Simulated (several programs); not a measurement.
**What each method gives for PbHfO3 (Pm-3m)**

PbHfO3 (Pm-3m) from a database of computed structures, relaxed with r2SCAN in the unnamed code, was computed with several methods. Space group Pm-3m (No. 221), cubic; conventional cell a = 4.132 Å, 14.11 Å³ an atom. Around Hf lie 6 O at 2.07 Å; around Pb lie 12 O at 2.92 Å; around O lie 2 Hf at 2.07 Å and 4 Pb at 2.92 Å. Calculated for a static, non-magnetic cell.

```
Hf Pb O
1.0
     4.13199    0.00000    0.00000
     0.00000    4.13199    0.00000
     0.00000    0.00000    4.13199
Hf Pb O
1 1 3
Direct
  0.50000 0.50000 0.50000
  0.00000 0.00000 0.00000
  0.00000 0.50000 0.50000
  0.50000 0.00000 0.50000
  0.50000 0.50000 0.00000
```

Gaps and times are for a single point on this cell; volume and bulk modulus come from each method's own relaxation or energy curve at fixed shape. Times are rough, from shared hosts (Arm Neoverse V1; Arm Neoverse V2). PM6 (MOPAC), PM7 (MOPAC), GFN1-xTB (tblite), GFN2-xTB (tblite) treat a cluster of cells at its zone centre, which samples few k points: where these miss a band edge, the gap comes out too large for that reason alone. Gaps from k meshes are read at a limited set of points (mesh, symmetry points, PBE's band edges), so each method's own least gap may be somewhat smaller. xTB and the PM methods were fitted mostly to molecules, and can miss a solid's gap by electronvolts. Minimal bases can be far off for gaps. Times of the plane-wave rungs are withheld (a dash), since they come from other jobs, hosts and meshes; the meshes of hybrids and Hartree-Fock don't converge their gaps to the digits shown. GLLB-SC's gap includes the derivative discontinuity. d marks a direct gap, i an indirect one (no mark: not told apart), a dash a value that wasn't computed or didn't pass its checks.

```csv
method,kind,gap (eV),own volume (Å³/atom),bulk modulus (GPa),atoms computed,processor time
PBEsol,semilocal,–,13.98,–,5,–
"light PBE (260 eV, its own mesh)",light plane-wave,2.31 d,–,–,5,1.1 s
GFN1-xTB (tblite),tight binding,1.93,13.45,103,cluster,–
PM7 (MOPAC),semi-empirical,9.15,–,–,cluster,–
GFN2-xTB (tblite),tight binding,1.34,–,–,cluster,–
PBE,semilocal,2.47 d,14.46,162,5,–
LDA,semilocal,2.35 i,13.61,–,5,–
PM6 (MOPAC),semi-empirical,4.80,–,–,cluster,–
r2SCAN,semilocal,2.91 d,14.11,179,5,–
PBE/SZV (CP2K),small basis,1.45 i,14.31,173,5,–
GLLB-SC (GPAW),model potential,4.54,–,–,5,–
PBE/DZVP (CP2K),small basis,2.34 i,14.14,168,5,–
PBE+SOC,semilocal,2.11 d,–,–,5,–
LC-ωPBE,hybrid,8.18 d,–,–,5,–
PBE0,hybrid,4.18 d,–,–,5,–
HSE06,hybrid,3.50 d,–,–,5,–
DDH-PBE0,hybrid,3.48 d,–,–,5,–
```

Against HSE06 (3.50 eV) the nearest gap at the points sampled is that of DDH-PBE0 (-0.02 eV) and the farthest that of PM7 (MOPAC) (+5.65 eV). HSE06 is only a yardstick of convenience, and nearness to it can be luck.

Volumes against r2SCAN's: PBEsol -0.9 %, GFN1-xTB (tblite) -4.7 %, PBE +2.5 %, LDA -3.5 %, PBE/SZV (CP2K) +1.4 %, PBE/DZVP (CP2K) +0.2 %.

Only the rows marked +SOC include spin-orbit coupling.
